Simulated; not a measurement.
**MgO: a γ-surface**

This session takes MgO and sets out to map the stacking-fault energy over a (1 1 1) plane.

The COD cell was measured well above room temperature, so it is larger than a cold one.

Program: an electronic-structure code. Level of theory: DFT PBE, scalar-relativistic, plane waves, PAW. These are calculated values, not measurements.

1 further run of the same task is left out (it didn't finish).

### Step 1. The system as given

It takes space group Fm-3m (No. 225, cubic). Conventional cell: a = 4.270 Å, b = 4.270 Å, c = 4.270 Å, α = 90.00°, β = 90.00°, γ = 90.00°. Around Mg (site symmetry m-3m) lie 6 O at 2.14 Å. Around O (site symmetry m-3m) lie 6 Mg at 2.14 Å.

Coordinates:

```cif
data_structure
_symmetry_space_group_name_H-M 'Fm-3m'
_symmetry_Int_Tables_number 225
_cell_length_a 4.2703
_cell_length_b 4.2703
_cell_length_c 4.2703
_cell_angle_alpha 90.000
_cell_angle_beta 90.000
_cell_angle_gamma 90.000
_cell_volume 77.87
loop_
_atom_site_label
_atom_site_type_symbol
_atom_site_symmetry_multiplicity
_atom_site_Wyckoff_symbol
_atom_site_fract_x
_atom_site_fract_y
_atom_site_fract_z
_atom_site_occupancy
Mg1 Mg 4 a 0.00000 0.00000 0.00000 1
O1 O 4 b 0.50000 0.00000 0.00000 1
```

No relaxation comes first: the listed cell is the starting point.

### Step 2. Zero of the scan

input.yaml

```yaml
crystal:
  lattice:
    - [2.13515, -2.13515, 0.0]
    - [2.13515, 0.0, -2.13515]
    - [8.5406, 8.5406, 8.5406]
  atoms:
    - { symbol: Mg, position: [0.6666666667, 0.6666666667, 0.1666666667] }
    - { symbol: Mg, position: [0.0, 0.0, 0.0] }
    - { symbol: Mg, position: [0.3333333333, 0.3333333333, 0.3333333333] }
    - { symbol: Mg, position: [0.6666666667, 0.6666666667, 0.6666666667] }
    - { symbol: Mg, position: [0.0, 0.0, 0.5] }
    - { symbol: Mg, position: [0.3333333333, 0.3333333333, 0.8333333333] }
    - { symbol: O, position: [0.6666666667, 0.6666666667, 0.4166666667] }
    - { symbol: O, position: [0.0, 0.0, 0.25] }
    - { symbol: O, position: [0.3333333333, 0.3333333333, 0.5833333333] }
    - { symbol: O, position: [0.6666666667, 0.6666666667, 0.9166666667] }
    - { symbol: O, position: [1.0, 1.0, 0.75] }
    - { symbol: O, position: [0.3333333333, 0.3333333333, 0.0833333333] }
basis:
  ecutwfc: 420
kpoints:
  mp_grid: { grid: [9, 9, 2] }
hamiltonian:
  xc: pbe
scf:
  occupations: { method: gaussian, width: 0.05 }
output:
  forces: true
  stress: true
  eigenvalues: true
  write_density: true
  write_potential: true
  elf: true
  volumetric_format: npy
```

Started as:

```console
$ dft run input.yaml --threads 2 --pin off --max-ram 5120MiB --backend cpu --events-out ev --progress --plain --runs-dir out
```

What it wrote:

```text
Warning: RAYON_NUM_THREADS=2 ignored (pool sized by the plan → 2); use --threads N
Engine: dft, aarch64-unknown-linux-gnu
Pseudopotentials: kind: paw
Pseudopotential: Mg, paw, valence charge 10, recommended cutoff 420 eV (normal), Mg.paw
Pseudopotential: O, paw, valence charge 6, recommended cutoff 420 eV (normal), O.paw
Functional definition: PBE
  parameter kappa = 0.804
  parameter beta = 0.06672455060314922
  exchange = pbe_x(kappa = kappa, mu = beta*pi^2/3)
  correlation = pbe_c(beta = beta)
Crystal: 12 atoms, lattice volume = 116.806 Å³
Basis set: ecut = 420 eV, 2209 PW (Γ), exchange–correlation on 48×48×200 points (8 copies of the dense FFT grid, shifted against one another)
Bands: 60, of which v1, the nominal top of the filled ones, is band 48 counted from 1 (47 counted from 0)
Symmetry: 72 space group operations
Space group: Fm-3m (ITA 225), of the structure as read, at distance tolerance 4.9e-5 Å
k-points: 24 of 162
Non-local potential: Mg, projectors of the file, l = 0: 3, l = 1: 2, l = 2: 1
Non-local potential: O, projectors of the file, l = 0: 2, l = 1: 2, l = 2: 1
PAW form: soft (Blöchl's): semilocal exchange-correlation on the pseudo side does not see the compensation charge
PAW one-centre angular grid: Mg, 110 points (default); XC on 64 Gauss nodes
PAW one-centre angular grid: O, 110 points (default); XC on 64 Gauss nodes
Initial density: superposition of atomic densities (neutral atoms: chi_scale 0, normalization atom), corrected by the library's trained network
Initial wavefunctions: pseudopotential atomic-orbital guess
Functional: x = pbe(κ = 0.804, μ = 0.2195149727645171), c = pbe(β = 0.06672455060314922)
SCF iter   1: F=—  HF=-14964.826046 eV  |F-HF|=—  |Δ(HF+E_count)|=         —  Δρ=5.64e-4  dr2=1.03e-4  ethr=1.77e-3  ⟨swp⟩=6.3  Hψ=6003  notcnv=0  defer=8
preconditioner: auto → Resta (q_TF=auto, 2.641 Å⁻¹)  ε∞=3.3  [insulator: Δε(μ)=4.354 eV  Ē_g=15.537 eV  σ=0.050 eV  W_gap=1.00  n_scr=42 (ndim 8)  ℏωp=23.8 eV  f_vac=0.000  D(μ)=0.00/eV (n_scr^D=0)  ε∞_Penn≈3.3]
SCF iter   2: F=—  HF=-14964.826027 eV  |F-HF|=—  |Δ(HF+E_count)|=   1.88e-5  Δρ=2.60e-4  dr2=1.08e-5  ethr=1.08e-7  ⟨swp⟩=2.8  Hψ=3029  notcnv=0  defer=28
SCF iter   3: F=—  HF=-14964.826247 eV  |F-HF|=—  |Δ(HF+E_count)|=   2.19e-4  Δρ=7.93e-5  dr2=2.14e-6  ethr=1.12e-8  ⟨swp⟩=2.0  Hψ=1881  notcnv=0  defer=28
iter 4 did not close the SCF: its close was put off for the readings that it lacked (scf_convergence_deferred on its scf_iter line)
SCF iter   4: F=-14964.826266 eV  HF=-14964.826266 eV  |F-HF|=5.36e-8  |Δ(HF+E_count)|=   1.89e-5  Δρ=9.85e-6  dr2=8.62e-8  ethr=2.23e-9  ⟨swp⟩=2.3  Hψ=2048  notcnv=0  defer=28
iter 5 did not close the SCF: its close was put off for the readings that it lacked (scf_convergence_deferred on its scf_iter line)
SCF iter   5: F=-14964.826266 eV  HF=-14964.826266 eV  |F-HF|=1.44e-8  |Δ(HF+E_count)|=   6.71e-8  Δρ=2.53e-6  dr2=3.29e-9  ethr=8.98e-11  ⟨swp⟩=2.0  Hψ=1737  notcnv=0  defer=28
SCF iter   6: F=-14964.826266 eV  HF=-14964.826266 eV  |F-HF|=1.31e-10  |Δ(HF+E_count)|=   1.50e-8  Δρ=6.03e-7  dr2=3.48e-10  ethr=3.42e-12  ⟨swp⟩=10.5  Hψ=8588  notcnv=0
SCF 1 converged in 6 iterations: F = -14964.826266 eV  dr2 = 3.48e-10
SCF converged after 6 iterations
Free energy (F): -14964.826266 eV
Harris-Foulkes:  -14964.826266 eV  (|F-HF|=1.31e-10)
Internal energy: -14964.826266 eV  (E = F + TS)
E sigma→0 (E₀):  -14964.826266 eV
Fermi energy:    9.811691 eV
--- Per-component energies (eV) ---
  E_band       = -1806.148989
  E_kinetic    = 1528.079675
  E_local      = -9769.522065  (includes V_loc(G=0)·N_el)
  E_nonlocal   = 856.397918
  E_hartree    = 3381.400196
  E_xc         = -629.513401
  E_vxc        = -806.545281  (∫ρ·V_xc dr)
  E_paw        = -2700.988828  (= ΣΔE_a)
  E_vpaw       = -377.374981  (= ΣTr[D̂ρ^β])
  E_aug_tail   = 0.014728  (compensation charges beyond the density's cutoff)
  E_ewald      = -7630.694489
  E_smearing   = -0.000000  (= −TS)
  E_closure    = -0.000000  (closes the sum)
  Σ components = -14964.826266   (vs F -14964.826266, Δ=0.00e0)
--- Forces (eV/Å), atoms counted from 1 ---
  atom   1  Mg    -0.00000000    -0.00000000     0.00000000
  atom   2  Mg    -0.00000000     0.00000000    -0.00000000
  atom   3  Mg    -0.00000000    -0.00000000    -0.00000000
  atom   4  Mg    -0.00000000    -0.00000000     0.00000000
  atom   5  Mg    -0.00000000     0.00000000    -0.00000000
  atom   6  Mg    -0.00000000    -0.00000000    -0.00000000
  atom   7  O      0.00000000     0.00000000     0.00000000
  atom   8  O      0.00000000     0.00000000     0.00000000
  atom   9  O      0.00000000     0.00000000     0.00000000
  atom  10  O      0.00000000     0.00000000     0.00000000
  atom  11  O      0.00000000     0.00000000     0.00000000
  atom  12  O      0.00000000     0.00000000     0.00000000
  max |Σ_I F_I| component: 8.54e-25 eV/Å
--- Stress (GPa, compression-positive) ---
       -1.688717      -0.000700      -0.000700
       -0.000700      -1.688717      -0.000700
       -0.000700      -0.000700      -1.688717
  P = ⅓ Tr σ = -1.6887 GPa (-16.887 kbar)
--- Band table (eV; the first three rows and the last of 24) ---
  k-point 0: bands = ["-64.8098", "-64.8081", "-64.8081", "-64.8045", "-64.8045", "-64.8028", "-31.6083", "-31.5902", "-31.5902", "-31.5539", "-31.5539", "-31.5431", "-31.5431", "-31.5412", "-31.5412", "-31.5412", "-31.5412", "-31.5375", "-31.5375", "-31.5375", "-31.5375", "-31.5356", "-31.5356", "-31.5356", "-9.4139", "-9.1438", "-9.1438", "-8.5424", "-8.5424", "-8.2013", "3.2048", "4.0983", "4.0983", "6.1601", "6.1601", "7.0271", "7.0271", "7.1703", "7.1703", "7.1703", "7.1703", "7.4724", "7.4724", "7.4724", "7.4724", "7.6351", "7.6351", "7.6351", "11.9877", "13.4140", "13.4140", "14.9953", "14.9953", "15.2938", "19.6173", "19.6173", "19.7818", "20.8922", "20.8922", "23.2180"]
  k-point 1: bands = ["-64.8093", "-64.8093", "-64.8063", "-64.8063", "-64.8033", "-64.8033", "-31.6034", "-31.6034", "-31.5721", "-31.5721", "-31.5426", "-31.5426", "-31.5426", "-31.5426", "-31.5405", "-31.5405", "-31.5393", "-31.5393", "-31.5393", "-31.5393", "-31.5361", "-31.5361", "-31.5361", "-31.5361", "-9.3432", "-9.3432", "-8.8546", "-8.8546", "-8.2959", "-8.2959", "3.4403", "3.4403", "5.0583", "5.0583", "7.0648", "7.0648", "7.0648", "7.0648", "7.1684", "7.1684", "7.3181", "7.3181", "7.3181", "7.3181", "7.5898", "7.5898", "7.5898", "7.5898", "12.4465", "12.4465", "14.3677", "14.3677", "15.2446", "15.2446", "19.6915", "19.6915", "19.9580", "19.9580", "22.2642", "22.2642"]
  k-point 2: bands = ["-64.8091", "-64.8074", "-64.8074", "-64.8041", "-64.8041", "-64.8024", "-31.6050", "-31.5890", "-31.5888", "-31.5575", "-31.5561", "-31.5487", "-31.5484", "-31.5448", "-31.5446", "-31.5442", "-31.5428", "-31.5424", "-31.5410", "-31.5406", "-31.5398", "-31.5369", "-31.5367", "-31.5363", "-9.3032", "-9.0472", "-9.0466", "-8.4807", "-8.4801", "-8.1623", "3.3713", "4.1618", "4.1717", "5.8919", "5.9425", "6.6038", "6.7000", "6.9012", "6.9552", "6.9616", "7.0094", "7.1783", "7.1790", "7.2941", "7.3118", "7.4785", "7.5402", "7.5637", "12.6775", "13.8749", "13.9047", "15.4884", "15.5077", "15.8472", "19.3535", "19.4509", "19.6836", "20.2887", "20.4401", "21.8819"]
  k-point 23: bands = ["-64.8010", "-64.8010", "-64.8010", "-64.8010", "-64.8010", "-64.8010", "-31.5873", "-31.5873", "-31.5873", "-31.5873", "-31.5873", "-31.5873", "-31.5738", "-31.5738", "-31.5738", "-31.5738", "-31.5738", "-31.5738", "-31.5519", "-31.5519", "-31.5519", "-31.5519", "-31.5519", "-31.5519", "-8.0048", "-8.0048", "-8.0048", "-8.0048", "-8.0048", "-8.0048", "4.3179", "4.3179", "4.3179", "4.3179", "4.3179", "4.3179", "5.0574", "5.0574", "5.0574", "5.0574", "5.0574", "5.0574", "6.5769", "6.5769", "6.5769", "6.5769", "6.5769", "6.5769", "17.8027", "17.8027", "17.8027", "17.8027", "17.8027", "17.8027", "19.3522", "19.3522", "19.3522", "19.3522", "19.3522", "19.3522"]
```

Wall time 5.7 s (2 threads of Arm Neoverse V1, shared host); peak memory 0.44 GiB.

Density in a lattice plane of the grid's cell (edges 3.02 and 14.79 Å, at 0.000 of the third edge), which holds Mg and O.

Ten even steps from '0' (0.07 e/Å³) to '9' (31.42 e/Å³):
```
000000
000000
000000
000000
200000
000000
000000
000000
000000
910001
000000
000000
000000
000000
200000
000000
000000
000000
000000
910001
```
Columns run along the first of these edges and rows up along the second, over one cell in 6 and 20 even steps from the bottom left corner. Atoms in the plane (fractional): Mg at (0.00, 0.00), Mg at (0.00, 0.50), O at (0.00, 0.25), O at (0.00, 0.75).

ELF in the same plane.

Ten even steps from '0' (0.02) to '9' (0.80):
```
104740
016861
000000
982028
397079
982028
000000
016861
104740
140004
104740
016861
000000
982028
397079
982028
000000
016861
104740
140004
```
Columns run along the first of these edges and rows up along the second, over one cell in 6 and 20 even steps from the bottom left corner. Atoms in the plane (fractional): Mg at (0.00, 0.00), Mg at (0.00, 0.50), O at (0.00, 0.25), O at (0.00, 0.75).

Both are smooth fields of the valence electrons: close to the nuclei they are not physical.

The highest ELF values outside the cores: 0.83 in the shell around O, 0.7 Å from O.

The cell is repeated 6 times, 12 atoms in all. Reference values: F = -14964.8263 eV; pressure -1.69 GPa; largest force 0.000 eV/Å; gap on the mesh 4.35 eV.

### Step 3. Changed: dispersion d3bj

input.yaml, as its differences from that of step 2:

```diff
@@ -24,2 +24,3 @@
   xc: pbe
+  dispersion: d3bj
 scf:
@@ -28,7 +29,3 @@
   forces: true
+  eigenvalues: true
   stress: true
-  eigenvalues: true
-  write_density: true
-  write_potential: true
-  elf: true
-  volumetric_format: npy
```

Started as:

```console
$ dft run input.yaml --threads 2 --pin off --max-ram 5120MiB --backend cpu --events-out ev --progress --plain --runs-dir out
```

What it wrote:

```text
Warning: RAYON_NUM_THREADS=2 ignored (pool sized by the plan → 2); use --threads N
[... 9 set-up lines as earlier in the session ...]
Crystal: 12 atoms, lattice volume = 116.806 Å³
Basis set: ecut = 420 eV, 2209 PW (Γ), exchange–correlation on 48×48×200 points (8 copies of the dense FFT grid, shifted against one another)
Bands: 60, of which v1, the nominal top of the filled ones, is band 48 counted from 1 (47 counted from 0)
[... 2 set-up lines as earlier in the session ...]
k-points: 24 of 162
[... 8 set-up lines as earlier in the session ...]
SCF iter   1: F=—  HF=-14968.198179 eV  |F-HF|=—  |Δ(HF+E_count)|=         —  Δρ=5.64e-4  dr2=1.03e-4  ethr=1.77e-3  ⟨swp⟩=6.3  Hψ=6003  notcnv=0  defer=8
preconditioner: auto → Resta (q_TF=auto, 2.641 Å⁻¹)  ε∞=3.3  [insulator: Δε(μ)=4.354 eV  Ē_g=15.537 eV  σ=0.050 eV  W_gap=1.00  n_scr=42 (ndim 8)  ℏωp=23.8 eV  f_vac=0.000  D(μ)=0.00/eV (n_scr^D=0)  ε∞_Penn≈3.3]
SCF iter   2: F=—  HF=-14968.198160 eV  |F-HF|=—  |Δ(HF+E_count)|=   1.88e-5  Δρ=2.60e-4  dr2=1.08e-5  ethr=1.08e-7  ⟨swp⟩=2.8  Hψ=3029  notcnv=0  defer=28
SCF iter   3: F=—  HF=-14968.198380 eV  |F-HF|=—  |Δ(HF+E_count)|=   2.19e-4  Δρ=7.93e-5  dr2=2.14e-6  ethr=1.12e-8  ⟨swp⟩=2.0  Hψ=1881  notcnv=0  defer=6
automatic band count: iteration 3 solves 57 bands in place of 60: the levels show a gap, and the empty bands left out lie too high to hold charge; the band table lists the bands solved (type scf.n_extra_bands for more)
iter 4 did not close the SCF: its close was put off for the readings that it lacked (scf_convergence_deferred on its scf_iter line)
SCF iter   4: F=-14968.198399 eV  HF=-14968.198399 eV  |F-HF|=5.36e-8  |Δ(HF+E_count)|=   1.89e-5  Δρ=9.85e-6  dr2=8.62e-8  ethr=2.23e-9  ⟨swp⟩=2.3  Hψ=2048  notcnv=0  defer=6
iter 5 did not close the SCF: its close was put off for the readings that it lacked (scf_convergence_deferred on its scf_iter line)
SCF iter   5: F=-14968.198399 eV  HF=-14968.198399 eV  |F-HF|=1.44e-8  |Δ(HF+E_count)|=   6.71e-8  Δρ=2.53e-6  dr2=3.29e-9  ethr=8.98e-11  ⟨swp⟩=2.0  Hψ=1737  notcnv=0  defer=6
SCF iter   6: F=-14968.198399 eV  HF=-14968.198399 eV  |F-HF|=1.27e-10  |Δ(HF+E_count)|=   1.50e-8  Δρ=6.00e-7  dr2=3.45e-10  ethr=3.42e-12  ⟨swp⟩=5.0  Hψ=4564  notcnv=0
SCF 1 converged in 6 iterations: F = -14968.198399 eV  dr2 = 3.45e-10
SCF converged after 6 iterations
Free energy (F): -14968.198399 eV
Harris-Foulkes:  -14968.198399 eV  (|F-HF|=1.27e-10)
Internal energy: -14968.198399 eV  (E = F + TS)
E sigma→0 (E₀):  -14968.198399 eV
Fermi energy:    9.811691 eV
--- Per-component energies (eV) ---
  E_band       = -1806.148988
  E_kinetic    = 1528.079678
  E_local      = -9769.522070  (includes V_loc(G=0)·N_el)
  E_nonlocal   = 856.397918
  E_hartree    = 3381.400199
  E_xc         = -629.513402
  E_vxc        = -806.545282  (∫ρ·V_xc dr)
  E_paw        = -2700.988828  (= ΣΔE_a)
  E_vpaw       = -377.374982  (= ΣTr[D̂ρ^β])
  E_aug_tail   = 0.014728  (compensation charges beyond the density's cutoff)
  E_ewald      = -7630.694489
  E_disp       = -3.372133  (pairwise vdW)
  E_smearing   = -0.000000  (= −TS)
  E_closure    = 0.000000  (closes the sum)
  Σ components = -14968.198399   (vs F -14968.198399, Δ=0.00e0)
--- Forces (eV/Å), atoms counted from 1 ---
  atom   1  Mg     0.00000000     0.00000000     0.00000000
  atom   2  Mg     0.00000000    -0.00000000    -0.00000000
  atom   3  Mg     0.00000000     0.00000000     0.00000000
  atom   4  Mg     0.00000000     0.00000000     0.00000000
  atom   5  Mg     0.00000000    -0.00000000    -0.00000000
  atom   6  Mg     0.00000000     0.00000000     0.00000000
  atom   7  O     -0.00000000     0.00000000    -0.00000000
  atom   8  O      0.00000000     0.00000000     0.00000000
  atom   9  O     -0.00000000    -0.00000000     0.00000000
  atom  10  O      0.00000000     0.00000000     0.00000000
  atom  11  O     -0.00000000    -0.00000000    -0.00000000
  atom  12  O      0.00000000    -0.00000000     0.00000000
  max |Σ_I F_I| component: 1.41e-24 eV/Å
--- Stress (GPa, compression-positive) ---
       -6.438419      -0.000700      -0.000700
       -0.000700      -6.438419      -0.000700
       -0.000700      -0.000700      -6.438419
  P = ⅓ Tr σ = -6.4384 GPa (-64.384 kbar)
--- Band table (eV; the first three rows and the last of 24) ---
  k-point 0: bands = ["-64.8098", "-64.8081", "-64.8081", "-64.8045", "-64.8045", "-64.8028", "-31.6083", "-31.5902", "-31.5902", "-31.5539", "-31.5539", "-31.5431", "-31.5431", "-31.5412", "-31.5412", "-31.5412", "-31.5412", "-31.5375", "-31.5375", "-31.5375", "-31.5375", "-31.5356", "-31.5356", "-31.5356", "-9.4139", "-9.1438", "-9.1438", "-8.5424", "-8.5424", "-8.2013", "3.2048", "4.0983", "4.0983", "6.1601", "6.1601", "7.0271", "7.0271", "7.1703", "7.1703", "7.1703", "7.1703", "7.4724", "7.4724", "7.4724", "7.4724", "7.6351", "7.6351", "7.6351", "11.9877", "13.4140", "13.4140", "14.9953", "14.9953", "15.2938", "19.6173", "19.6173", "19.7818"]
  k-point 1: bands = ["-64.8093", "-64.8093", "-64.8063", "-64.8063", "-64.8033", "-64.8033", "-31.6034", "-31.6034", "-31.5721", "-31.5721", "-31.5426", "-31.5426", "-31.5426", "-31.5426", "-31.5405", "-31.5405", "-31.5393", "-31.5393", "-31.5393", "-31.5393", "-31.5361", "-31.5361", "-31.5361", "-31.5361", "-9.3432", "-9.3432", "-8.8546", "-8.8546", "-8.2959", "-8.2959", "3.4403", "3.4403", "5.0583", "5.0583", "7.0648", "7.0648", "7.0648", "7.0648", "7.1684", "7.1684", "7.3181", "7.3181", "7.3181", "7.3181", "7.5898", "7.5898", "7.5898", "7.5898", "12.4465", "12.4465", "14.3677", "14.3677", "15.2446", "15.2446", "19.6915", "19.6915", "19.9580"]
  k-point 2: bands = ["-64.8091", "-64.8074", "-64.8074", "-64.8041", "-64.8041", "-64.8024", "-31.6050", "-31.5890", "-31.5888", "-31.5575", "-31.5561", "-31.5487", "-31.5484", "-31.5448", "-31.5446", "-31.5442", "-31.5428", "-31.5424", "-31.5410", "-31.5406", "-31.5398", "-31.5369", "-31.5367", "-31.5363", "-9.3032", "-9.0472", "-9.0466", "-8.4807", "-8.4801", "-8.1623", "3.3713", "4.1618", "4.1717", "5.8919", "5.9425", "6.6038", "6.7000", "6.9012", "6.9552", "6.9616", "7.0094", "7.1783", "7.1790", "7.2941", "7.3118", "7.4785", "7.5402", "7.5637", "12.6775", "13.8749", "13.9047", "15.4884", "15.5077", "15.8472", "19.3535", "19.4509", "19.6836"]
  k-point 23: bands = ["-64.8010", "-64.8010", "-64.8010", "-64.8010", "-64.8010", "-64.8010", "-31.5873", "-31.5873", "-31.5873", "-31.5873", "-31.5873", "-31.5873", "-31.5738", "-31.5738", "-31.5738", "-31.5738", "-31.5738", "-31.5738", "-31.5519", "-31.5519", "-31.5519", "-31.5519", "-31.5519", "-31.5519", "-8.0048", "-8.0048", "-8.0048", "-8.0048", "-8.0048", "-8.0048", "4.3179", "4.3179", "4.3179", "4.3179", "4.3179", "4.3179", "5.0574", "5.0574", "5.0574", "5.0574", "5.0574", "5.0574", "6.5769", "6.5769", "6.5769", "6.5769", "6.5769", "6.5769", "17.8027", "17.8027", "17.8027", "17.8027", "17.8027", "17.8027", "19.3522", "19.3522", "19.3522"]
```

Run time: 4.3 s. Hardware: 2 threads of Arm Neoverse V1, shared host; peak memory 0.44 GiB.

```
    run     ending                                     energy change  pressure (GPa)  gap (eV)  force (eV/Å)  cycles   time
 step 2  converged                                                 0            -1.7      4.35          0.00       6  5.7 s
variant  converged  -281.0 meV/atom (offset of the dispersion model)            -6.4      4.35          0.00       6  4.3 s
```

Changing the dispersion term moves the energy by -281.0 meV/atom, and the pressure goes from -1.7 to -6.4 GPa. The dispersion term adds attraction between atoms and pulls the pressure down.

### Step 4. Next: a γ-surface

The cut lies on the cell's a–b face, a (1 1 1) plane of area 7.90 Å², between layers 1.23 Å apart (O below, Mg above); the cell is 14.8 Å thick. Vector c is tilted by p·a + q·b with the atoms' Cartesian places fixed: one unrelaxed fault per cell.

(Continued in part 2 of 3.)
